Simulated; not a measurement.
# TiBr2: relaxation, part 2 of 3

The task, for TiBr2: relax the crystal.

DFT r2SCAN, scalar-relativistic, plane waves, PAW. Earlier steps stand in the parts before.

## Step 3: Relaxing cell and atoms

The COD entry's cell or inner coordinates are ideal or old and differ from later refinements, so a difference from it is no clean test against experiment.

File input.yaml:

```yaml
crystal:
  lattice:
    - [3.629, 0.0, 0.0]
    - [-1.8145, 3.1428061903, 0.0]
    - [0.0, 0.0, 6.492]
  atoms:
    - { symbol: Ti, position: [0.0, 0.0, 0.0], spin: 1.69 }
    - { symbol: Br, position: [0.3333333333, 0.6666666667, 0.25] }
    - { symbol: Br, position: [0.6666666667, 0.3333333333, 0.75] }
basis:
  ecutwfc: 500
kpoints:
  mp_grid: { grid: [12, 12, 6] }
hamiltonian:
  xc: r2scan
scf:
  occupations: { method: gaussian, width: 0.1 }
output:
  forces: true
  stress: true
  eigenvalues: true
  populations: true
  write_density: true
  write_potential: true
  elf: true
  volumetric_format: npy
magnetization:
  spin_polarized: true
relax:
  adjacent_minimum: "off"
  f_tol: 0.02
  max_steps: 70
  cell: { stress_tol: 0.1 }
```

Command:

```sh
$ dft run input.yaml --threads 2 --pin off --max-ram 5120MiB --backend cpu --events-out ev --progress --plain --runs-dir out
```

What it wrote:

```text
Warning: RAYON_NUM_THREADS=2 ignored (pool sized by the plan → 2); use --threads N
Engine: dft, aarch64-unknown-linux-gnu
Pseudopotentials: kind: paw
Pseudopotential: Ti, paw, valence charge 12, recommended cutoff 500 eV (meta_gga), Ti.paw
Pseudopotential: Br, paw, valence charge 7, recommended cutoff 500 eV (meta_gga), Br.paw
Functional definition: r2SCAN
  parameter k0 = 0.174
  parameter k1 = 0.065
  parameter a1 = 4.9479
  exchange = r2scan_x(k0 = k0, k1 = k1, a1 = a1)
  correlation = r2scan_c
Crystal: 3 atoms, lattice volume = 74.043 Å³
Basis set: ecut = 500 eV, 1907 PW (Γ), exchange–correlation on 108×108×192 points (64 copies of the dense FFT grid, shifted against one another)
Bands: 18, of which v1, the nominal top of the filled ones, is band 13 counted from 1 (12 counted from 0)
Symmetry: 12 space group operations
Space group: P-3m1 (ITA 164), of the structure as read, at distance tolerance 4.2e-5 Å
Magnetic group: BNS 164.85 (UNI 1315), of the structure as read, at distance tolerance 4.2e-5 Å
k-points: 100 of 864
Non-local potential: Ti, projectors of the file, l = 0: 3, l = 1: 2, l = 2: 3, l = 3: 1
Non-local potential: Br, projectors of the file, l = 0: 2, l = 1: 2, l = 2: 2
PAW form: soft (Blöchl's): semilocal exchange-correlation on the pseudo side does not see the compensation charge
PAW frozen core: Ti, regenerated for the run's functional (the file was generated under x = pbe(κ = 0.804, μ = 0.2195149727645171), c = pbe(β = 0.06672455060314922))
PAW frozen core: Br, regenerated for the run's functional (the file was generated under x = pbe(κ = 0.804, μ = 0.2195149727645171), c = pbe(β = 0.06672455060314922))
PAW one-centre angular grid: Ti, 590 points (default); XC on 160 Gauss nodes
PAW one-centre angular grid: Br, 302 points (default); XC on 160 Gauss nodes
Initial density: superposition of atomic densities (chi_scale 0.1, normalization cell, long waves kept (reshape's long-wave potential 0.16 eV rms))
Starting moments: Σ|m| = 1.69 μB on 1 of 3 sites
Initial wavefunctions: pseudopotential atomic-orbital guess
Functional: x = r2scan, c = r2scan; τ floored in thin density (d = 2e-4 eV/Å³)
SCF iter   1: F=—  HF=-8095.308665 eV  |F-HF|=—  |Δ(HF+E_count)|=         —  Δρ=5.82e-2 (↑5.82e-2 ↓3.20e-2)  dr2=1.55e1  dr2_τ=6.30e-2  dr2_m=2.21e-1  M=1.981 μB ∫|m|=2.059 μB  β_m=1.00  ethr=3.10e-3  ⟨swp⟩=6.0  Hψ=18855  notcnv=0
Mixer restart at iter 1: flushing history
preconditioner: auto → Kerker (q_TF=auto, 2.292 Å⁻¹)  [metal: Δε(μ)=0.002 eV  Ē_g=8.541 eV  σ=0.100 eV  W_gap=0.01  n_scr=22 (ndim 8)  ℏωp=18.3 eV  f_vac=0.012  D(μ)=4.34/eV (n_scr^D=36)]
spin=Collinear: Kerker preconditioning applied to the charge; magnetization (m = ρ↑ − ρ↓) channel mixes plain (no charge-response kernel on spin).
SCF iter   2: F=—  HF=-8095.119785 eV  |F-HF|=—  |Δ(HF+E_count)|=   1.89e-1  Δρ=2.81e-2 (↑2.49e-2 ↓2.81e-2)  dr2=7.42e0  dr2_τ=8.40e-3  dr2_m=1.56e-2  M=2.000 μB ∫|m|=2.063 μB  β_m=1.00  ethr=3.10e-3  ⟨swp⟩=3.0  Hψ=9234  notcnv=0  defer=100  κ⁻¹=1.0e0(r=1)
SCF iter   3: F=—  HF=-8094.180602 eV  |F-HF|=—  |Δ(HF+E_count)|=   9.39e-1  Δρ=1.29e-2 (↑1.20e-2 ↓1.29e-2)  dr2=1.48e0  dr2_τ=3.65e-3  dr2_m=1.12e-2  M=2.000 μB ∫|m|=2.057 μB  β_m=1.00  ethr=3.10e-3  ⟨swp⟩=3.0  Hψ=8528  notcnv=0  defer=100  κ⁻¹=4.5e-2(r=2)
SCF iter   4: F=—  HF=-8093.962823 eV  |F-HF|=—  |Δ(HF+E_count)|=   2.18e-1  Δρ=1.13e-2 (↑8.81e-3 ↓1.13e-2)  dr2=5.95e-1  dr2_τ=3.62e-3  dr2_m=1.93e-3  M=2.000 μB ∫|m|=2.066 μB  β_m=1.00  ethr=3.10e-3  ⟨swp⟩=2.2  Hψ=6182  notcnv=0  defer=100  κ⁻¹=1.2e-2(r=3)
SCF iter   5: F=—  HF=-8094.046527 eV  |F-HF|=—  |Δ(HF+E_count)|=         —  Δρ=4.43e-3 (↑4.43e-3 ↓4.24e-3)  dr2=1.09e-1  dr2_τ=4.59e-4  dr2_m=1.92e-3  M=2.000 μB ∫|m|=2.074 μB  β_m=1.00  ethr=2.29e-3  ⟨swp⟩=2.2  Hψ=6887  notcnv=0  defer=100
Mixer restart at iter 5: flushing history
SCF iter   6: F=—  HF=-8094.056409 eV  |F-HF|=—  |Δ(HF+E_count)|=         —  Δρ=3.37e-3 (↑3.37e-3 ↓3.19e-3)  dr2=8.19e-2  dr2_τ=2.43e-4  dr2_m=1.42e-4  M=2.000 μB ∫|m|=2.063 μB  β_m=1.00  ethr=4.20e-4  ⟨swp⟩=2.0  Hψ=4387  notcnv=0  defer=100
Mixer restart at iter 6: flushing history
SCF iter   7: F=—  HF=-8094.057493 eV  |F-HF|=—  |Δ(HF+E_count)|=   1.08e-3  Δρ=2.77e-3 (↑2.77e-3 ↓2.66e-3)  dr2=6.33e-2  dr2_τ=1.55e-4  dr2_m=4.46e-5  M=2.000 μB ∫|m|=2.059 μB  β_m=1.00  ethr=3.15e-4  ⟨swp⟩=1.3  Hψ=3704  notcnv=0  defer=100  κ⁻¹=1.0e0(r=1)
SCF iter   8: F=—  HF=-8094.058197 eV  |F-HF|=—  |Δ(HF+E_count)|=   7.04e-4  Δρ=1.54e-3 (↑1.54e-3 ↓1.31e-3)  dr2=1.27e-2  dr2_τ=6.61e-5  dr2_m=1.24e-4  M=2.000 μB ∫|m|=2.049 μB  β_m=1.00  ethr=2.44e-4  ⟨swp⟩=2.0  Hψ=5919  notcnv=0  defer=100  κ⁻¹=6.6e-4(r=2)
SCF iter   9: F=—  HF=-8094.058148 eV  |F-HF|=—  |Δ(HF+E_count)|=   4.87e-5  Δρ=8.69e-4 (↑5.79e-4 ↓8.69e-4)  dr2=4.59e-3  dr2_τ=3.48e-5  dr2_m=1.29e-4  M=2.000 μB ∫|m|=2.062 μB  β_m=1.00  ethr=4.87e-5  ⟨swp⟩=2.2  Hψ=6869  notcnv=0  defer=100  κ⁻¹=2.4e-4(r=3)
SCF iter  10: F=—  HF=-8094.057932 eV  |F-HF|=—  |Δ(HF+E_count)|=   2.16e-4  Δρ=3.89e-4 (↑3.78e-4 ↓3.89e-4)  dr2=3.68e-4  dr2_τ=7.94e-6  dr2_m=4.74e-5  M=2.000 μB ∫|m|=2.056 μB  β_m=1.00  ethr=1.76e-5  ⟨swp⟩=2.4  Hψ=5423  notcnv=0  defer=100  κ⁻¹=1.3e-4(r=4)
SCF iter  11: F=—  HF=-8094.057895 eV  |F-HF|=—  |Δ(HF+E_count)|=   3.71e-5  Δρ=3.45e-4 (↑3.45e-4 ↓1.99e-4)  dr2=8.90e-5  dr2_τ=8.41e-6  dr2_m=1.19e-5  M=2.000 μB ∫|m|=2.056 μB  β_m=1.00  ethr=1.42e-6  ⟨swp⟩=2.0  Hψ=6017  notcnv=0  defer=100  κ⁻¹=1.3e-4(r=5)
SCF iter  12: F=—  HF=-8094.058106 eV  |F-HF|=—  |Δ(HF+E_count)|=   2.10e-4  Δρ=3.19e-4 (↑3.19e-4 ↓1.71e-4)  dr2=8.01e-5  dr2_τ=5.26e-6  dr2_m=6.58e-6  M=2.000 μB ∫|m|=2.056 μB  β_m=1.00  ethr=3.42e-7  ⟨swp⟩=2.7  Hψ=5527  notcnv=0  defer=100  κ⁻¹=2.8e-5(r=6)
SCF iter  13: F=—  HF=-8094.058313 eV  |F-HF|=—  |Δ(HF+E_count)|=   2.07e-4  Δρ=2.74e-4 (↑2.74e-4 ↓1.45e-4)  dr2=5.44e-5  dr2_τ=1.07e-6  dr2_m=3.79e-6  M=2.000 μB ∫|m|=2.056 μB  β_m=1.00  ethr=3.08e-7  ⟨swp⟩=2.5  Hψ=6075  notcnv=0  defer=100  κ⁻¹=7.8e-6(r=7)
SCF iter  14: F=—  HF=-8094.058419 eV  |F-HF|=—  |Δ(HF+E_count)|=   1.06e-4  Δρ=1.97e-4 (↑1.97e-4 ↓1.08e-4)  dr2=2.91e-5  dr2_τ=1.68e-6  dr2_m=2.07e-6  M=2.000 μB ∫|m|=2.056 μB  β_m=1.00  ethr=2.09e-7  ⟨swp⟩=2.3  Hψ=5792  notcnv=0  defer=100  κ⁻¹=2.3e-6(r=8)
SCF iter  15: F=—  HF=-8094.058491 eV  |F-HF|=—  |Δ(HF+E_count)|=   7.22e-5  Δρ=7.31e-5 (↑7.31e-5 ↓4.53e-5)  dr2=4.48e-6  dr2_τ=4.20e-8  dr2_m=4.24e-7  M=2.000 μB ∫|m|=2.055 μB  β_m=1.00  ethr=1.12e-7  ⟨swp⟩=2.0  Hψ=6249  notcnv=0  defer=100  κ⁻¹=2.6e-6(r=8)
SCF iter  16: F=—  HF=-8094.058504 eV  |F-HF|=—  |Δ(HF+E_count)|=   1.24e-5  Δρ=2.86e-5 (↑2.86e-5 ↓1.63e-5)  dr2=1.02e-6  dr2_τ=1.43e-8  dr2_m=7.27e-8  M=2.000 μB ∫|m|=2.055 μB  β_m=1.00  ethr=1.72e-8  ⟨swp⟩=2.1  Hψ=6247  notcnv=0  defer=100  κ⁻¹=4.0e-5(r=8)
SCF iter  17: F=—  HF=-8094.058505 eV  |F-HF|=—  |Δ(HF+E_count)|=   1.84e-6  Δρ=1.64e-5 (↑1.64e-5 ↓1.30e-5)  dr2=6.15e-7  dr2_τ=4.73e-9  dr2_m=1.00e-8  M=2.000 μB ∫|m|=2.056 μB  β_m=1.00  ethr=3.91e-9  ⟨swp⟩=2.0  Hψ=6134  notcnv=0  defer=100  κ⁻¹=1.4e-5(r=8)
SCF iter  18: F=—  HF=-8094.058506 eV  |F-HF|=—  |Δ(HF+E_count)|=   7.14e-7  Δρ=8.14e-6 (↑8.14e-6 ↓5.98e-6)  dr2=1.14e-7  dr2_τ=3.34e-9  dr2_m=8.85e-9  M=2.000 μB ∫|m|=2.056 μB  β_m=1.00  ethr=2.36e-9  ⟨swp⟩=2.0  Hψ=6225  notcnv=0  defer=100  κ⁻¹=2.2e-5(r=8)
SCF iter  19: F=—  HF=-8094.058506 eV  |F-HF|=—  |Δ(HF+E_count)|=   1.87e-7  Δρ=3.80e-6 (↑3.80e-6 ↓3.72e-6)  dr2=2.51e-8  dr2_τ=7.49e-10  dr2_m=7.45e-10  M=2.000 μB ∫|m|=2.056 μB  β_m=1.00  ethr=4.37e-10  ⟨swp⟩=2.0  Hψ=6246  notcnv=0  defer=100  κ⁻¹=1.6e-4(r=8)
SCF iter  20: F=-8094.058506 eV  HF=-8094.058506 eV  |F-HF|=6.12e-9  |Δ(HF+E_count)|=   1.15e-8  Δρ=2.09e-6 (↑2.03e-6 ↓2.09e-6)  dr2=5.90e-9  dr2_τ=1.84e-10  dr2_m=5.92e-11  M=2.000 μB ∫|m|=2.056 μB  ethr=9.66e-11  ⟨swp⟩=9.7  Hψ=24625  notcnv=0
SCF 1 converged in 20 iterations: F = -8094.058506 eV  dr2 = 5.90e-9
relax step   1: F+E_penalty+E_count = -8094.05850628 eV  Δ(F+E_penalty+E_count) = +0.000e0 eV  max|allowed force component| = 9.060e-3 eV/Å  Δτ_max = 0.0000 Å  P = +2.537 GPa  Ω = 74.043 Å³  (20 SCF iters, dr2 threshold 1.00e-7 eV, accepted)
[... 25 lines left out ...]
relax step   2: F+E_penalty+E_count = -8094.17835862 eV  Δ(F+E_penalty+E_count) = -1.199e-1 eV  max|allowed force component| = 7.639e-2 eV/Å  Δτ_max = 0.1187 Å  P = +1.063 GPa  Ω = 82.826 Å³  energy of the carried Pulay correction = -2.416e-3 eV  (15 SCF iters, dr2 threshold 3.00e-7 eV, accepted)
[... 15 lines left out ...]
relax step   3: F+E_penalty+E_count = -8094.15546437 eV  Δ(F+E_penalty+E_count) = +2.289e-2 eV  max|allowed force component| = 3.854e-1 eV/Å  Δτ_max = 0.0299 Å  P = -2.090 GPa  Ω = 88.186 Å³  energy of the carried Pulay correction = -3.752e-3 eV  (9 SCF iters, dr2 threshold 3.00e-7 eV, rejected (line search))
[... 20 lines left out ...]
relax step   4: F+E_penalty+E_count = -8094.19033257 eV  Δ(F+E_penalty+E_count) = -1.197e-2 eV  max|allowed force component| = 1.688e-2 eV/Å  Δτ_max = 0.0119 Å  P = +0.094 GPa  Ω = 85.232 Å³  energy of the carried Pulay correction = -3.025e-3 eV  (14 SCF iters, accepted)
[... 12 lines left out ...]
relax step   5: F+E_penalty+E_count = -8094.19090117 eV  Δ(F+E_penalty+E_count) = -5.686e-4 eV  max|allowed force component| = 1.010e-2 eV/Å  Δτ_max = 0.0062 Å  P = +0.026 GPa  Ω = 85.030 Å³  energy of the carried Pulay correction = -2.971e-3 eV  (7 SCF iters, dr2 threshold 6.87e-8 eV, accepted)
[... 19 lines left out ...]
relax step   6: F+E_penalty+E_count = -8094.19129473 eV  Δ(F+E_penalty+E_count) = -3.936e-4 eV  max|allowed force component| = 4.936e-3 eV/Å  Δτ_max = 0.0123 Å  P = -0.035 GPa  Ω = 84.502 Å³  energy of the carried Pulay correction = -2.833e-3 eV  (12 SCF iters, accepted)
[... 17 lines left out ...]
relax step   7: F+E_penalty+E_count = -8094.19460324 eV  Δ(F+E_penalty+E_count) = -3.309e-3 eV  max|allowed force component| = 5.052e-3 eV/Å  Δτ_max = 0.0000 Å  P = -0.028 GPa  Ω = 84.502 Å³  stress off target by 2.89e-2 GPa  SCF on the basis re-selected at this cell (its energy is not comparable with the rows above)  (11 SCF iters)
basis re-selected at this cell: Δ(F+E_penalty+E_count) = -3.309e-3 eV, ΔP = +0.007 GPa vs the last step (what re-selecting the basis moved, of the pressure what is left beyond the Pulay correction that the steps carried, after the strain that the cell walked since its last selection, with what the two solves' SCF thresholds leave and, on support functions, any second-order correction that the steps lacked; it is no measure of the basis error at this ecutwfc). The dense FFT grid was sized anew with the basis: this SCF ran on 30×30×48 points, the steps before it on 27×27×48, so part of this shift can come from that change (see relax.cell in the input reference). This SCF's stress stands 2.89e-2 GPa from its target on what of the cell is left free (relax.cell.stress_tol is 1.00e-1 GPa) and its largest allowed force component is 5.05e-3 eV/Å (relax.f_tol is 2.00e-2 eV/Å): within both
SCF converged after 11 iterations
Stability not checked: this state was not tested for a lower state beside it, because the mixer in use, unlike msr1, does not test its closes by its own steps (another_mixer; see scf.mixing.algorithm and scf.lower_state_search)
Magnetization: 2.0000 μB (14.0000 up, 12.0000 down)
Absolute magnetization: 2.0611 μB (∫|ρ↑−ρ↓|, with the PAW one-centre terms)
Spin contamination: 0.0064 ħ² per cell (⟨S²⟩ above its minimum at these occupations)
Per-site moments (μB) at R_I (Å): [(1.6147403591113352, 1.1140792066833523), (0.0021422955955120587, 1.1140792066833525), (0.0021422955955119885, 1.1140792066833523)]
Free energy (F): -8094.194603 eV
Harris-Foulkes:  -8094.194603 eV  (|F-HF|=9.09e-13)
Internal energy: -8094.194603 eV  (E = F + TS)
E sigma→0 (E₀):  -8094.194603 eV
Entropy (-TS):   -0.000000 eV (-0.000 meV/atom)
Fermi energy:    6.556715 eV
--- Per-component energies (eV) ---
  E_band       = -290.906533
  E_kinetic    = 541.142165
  E_local      = -2030.062984  (includes V_loc(G=0)·N_el)
  E_nonlocal   = 153.605560
  E_hartree    = 795.514399
  E_xc         = -594.562809
  E_vxc        = -361.413336  (∫ρ·V_xc dr)
  E_paw        = -5600.369750  (= ΣΔE_a)
  E_vpaw       = -205.704648  (= ΣTr[D̂ρ^β])
  E_aug_tail   = 0.000099  (compensation charges beyond the density's cutoff)
  E_vtau       = 20.497686  (kinetic-family band-sum trace: ∫τ·v_τ [+ j·A + Jᵃ·Aᵃ] dr)
  E_ewald      = -1358.891439
  E_core_change = -0.569845  (= ΣΔE_core)
  E_smearing   = -0.000000  (= −TS)
  E_closure    = -0.000000  (closes the sum)
  Σ components = -8094.194603   (vs F -8094.194603, Δ=0.00e0)
--- Forces (eV/Å), atoms counted from 1 ---
  atom   1  Ti    -0.00000000     0.00000000     0.00000000
  atom   2  Br     0.00000000    -0.00000000    -0.00505194
  atom   3  Br     0.00000000     0.00000000     0.00505194
  max |Σ_I F_I| component: 7.89e-31 eV/Å
--- Stress (GPa, compression-positive) ---
       -0.028895       0.000000      -0.000000
        0.000000      -0.028895       0.000000
       -0.000000       0.000000      -0.026020
  P = ⅓ Tr σ = -0.0279 GPa (-0.279 kbar)
--- Band table (eV; the first three rows and the last of 200) ---
  k-point 0 ↑: bands = ["-53.7309", "-29.1224", "-29.0391", "-29.0391", "-11.3433", "-10.7220", "-0.3132", "1.5839", "1.5839", "2.6890", "2.6890", "2.7429", "5.3979", "5.3979", "6.8312", "8.3664", "8.3664", "8.5588"]
  k-point 1 ↑: bands = ["-53.7309", "-29.1224", "-29.0392", "-29.0392", "-11.3230", "-10.7475", "-0.1947", "1.5934", "1.5934", "2.5053", "2.6735", "2.6735", "5.3962", "5.3962", "6.8418", "8.3886", "8.3886", "8.8557"]
  k-point 2 ↑: bands = ["-53.7309", "-29.1224", "-29.0392", "-29.0392", "-11.2760", "-10.8047", "0.1059", "1.6133", "1.6133", "1.9939", "2.6418", "2.6418", "5.3929", "5.3929", "6.8536", "8.4336", "8.4336", "9.5291"]
  k-point 99 ↓: bands = ["-51.9031", "-27.5678", "-26.9749", "-26.9749", "-10.6582", "-10.6582", "0.4222", "0.4222", "0.4881", "1.1729", "1.8900", "1.8900", "8.0292", "8.9909", "8.9909", "9.3929", "9.3929", "12.4247"]
--- Relaxed structure (6 steps of the walk, 5 accepted, 1 SCFs on fresh bases) ---
  F+E_penalty+E_count = -8094.19460324 eV   max|allowed force component| = 5.052e-3 eV/Å   (the final SCF, on the basis selected at the relaxed cell)
  cell:  # Å, volume = 84.5024 Å³
    - [3.88310024444773, -1.109622280129968e-34, 0.0]
    - [-1.941550122223865, 3.3628634571332974, -4.381982539381809e-32]
    - [0.0, -9.051729226356951e-32, 6.471142998266072]
  atoms:
    - { symbol: Ti, position: [6.69311240745967e-34, 8.85163971335712e-35, 0.0] }
    - { symbol: Br, position: [0.3333333333333333, 0.6666666666666666, 0.23273157686069937] }
    - { symbol: Br, position: [0.6666666666666666, 0.3333333333333333, 0.7672684231393008] }
--- Löwdin populations: 3 sites ---
  site symbol       q [e]    m [muB]
     0     Ti     11.2558     1.9921
     1     Br      7.3177    -0.0113
     2     Br      7.3177    -0.0113
  spilling = 0.004184 (of n_electrons = 26.000000)
```

Wall time 2.5 min (2 threads of Arm Neoverse V2, shared host); peak memory 0.8 GiB.

Relaxation path:

```
step  energy from step 1 (eV/cell)  largest force component (eV/Å)  pressure (GPa)  volume (Å³)
   1                        0.0000                          0.0091            2.54        74.04
   2                       -0.1199                          0.0764            1.06        82.83
   3                       -0.0970                          0.3854           -2.09        88.19
   4                       -0.1318                          0.0169            0.09        85.23
   5                       -0.1324                          0.0101            0.03        85.03
   6                       -0.1328                          0.0049           -0.03        84.50
   7                       -0.1361                          0.0051           -0.03        84.50
```

Step 1 is the start. Step 7 repeats the geometry before it on a plane-wave basis chosen anew for that cell, so its energy need not be comparable with the rows above. Step 3 was tried and not accepted.

|  | before | after | change |
| --- | --- | --- | --- |
| a (Å) | 3.629 | 3.883 | +7.0 % |
| b (Å) | 3.629 | 3.883 | +7.0 % |
| c (Å) | 6.492 | 6.471 | -0.3 % |
| volume (Å³/atom) | 24.68 | 28.17 | +14.1 % |
| shortest distance (Å) | 2.650 | 2.701 | +1.9 % |
| space group (0.01 Å) | P-3m1 | P-3m1 | same |

The run keeps the 12 symmetry operations of the start, so it could not have lowered the symmetry.

Per atom:

```
atom  moment in the atom's sphere (μB)  Löwdin electrons
 Ti1                              1.61             11.26
 Br2                              0.00              7.32
 Br3                              0.00              7.32
```

Density in a lattice plane of the grid's cell (edges 3.88 and 6.47 Å, at 0.000 of the third edge), which holds Ti.

Ten even steps from '0' (0.00 e/Å³) to '9' (10.27 e/Å³):
```
76200000000026
21000000000001
00000000000000
00000000000000
00000000000000
00000000000000
00000000000000
00000000000000
00000000000000
00000000000000
00000000000000
00000000000000
00000000000000
00000000000000
00000000000000
00000000000000
00000000000000
21000000000001
76200000000026
98400000000048
```
Columns run along the first of these edges and rows up along the second, over one cell in 14 and 20 even steps from the bottom left corner. Atoms in the plane (fractional): Ti at (0.00, 1.00).

ELF in the same plane.

Ten even steps from '0' (0.00) to '9' (0.79):
```
36841122211486
66521456541256
11114788874111
00136899986310
00147999997410
00137899987310
00025788875200
00012455542100
00000001000000
00000000000000
00000001000000
00012455542100
00025788875200
00137899987310
00147999997410
00136899986310
11114788874111
66521456541256
36841122211486
02741001001472
```
Columns run along the first of these edges and rows up along the second, over one cell in 14 and 20 even steps from the bottom left corner. Atoms in the plane (fractional): Ti at (0.00, 1.00).

Both are smooth fields of the valence electrons: close to the nuclei they are not physical.

Spin density (up less down) in a lattice plane of the grid's cell (edges 3.88 and 6.47 Å, at 0.000 of the third edge), which holds Ti.

Ten even steps from ' ' (0.00 e/Å³) to '@' (1.56 e/Å³):
```
++==--..              ..--==
  ....                  ....
                            
                            
                            
                            
                            
                            
                            
                            
                            
                            
                            
                            
                            
                            
                            
  ....                  ....
++==--..              ..--==
@@##--..              ..--##
```
Columns run along the first of these edges and rows up along the second, over one cell in 14 and 20 even steps from the bottom left corner. Atoms in the plane (fractional): Ti at (0.00, 1.00).

Maxima of ELF outside the ion cores: 0.90 in the shell around Br, 0.9 Å from Br.

[end of part 2 of 3]
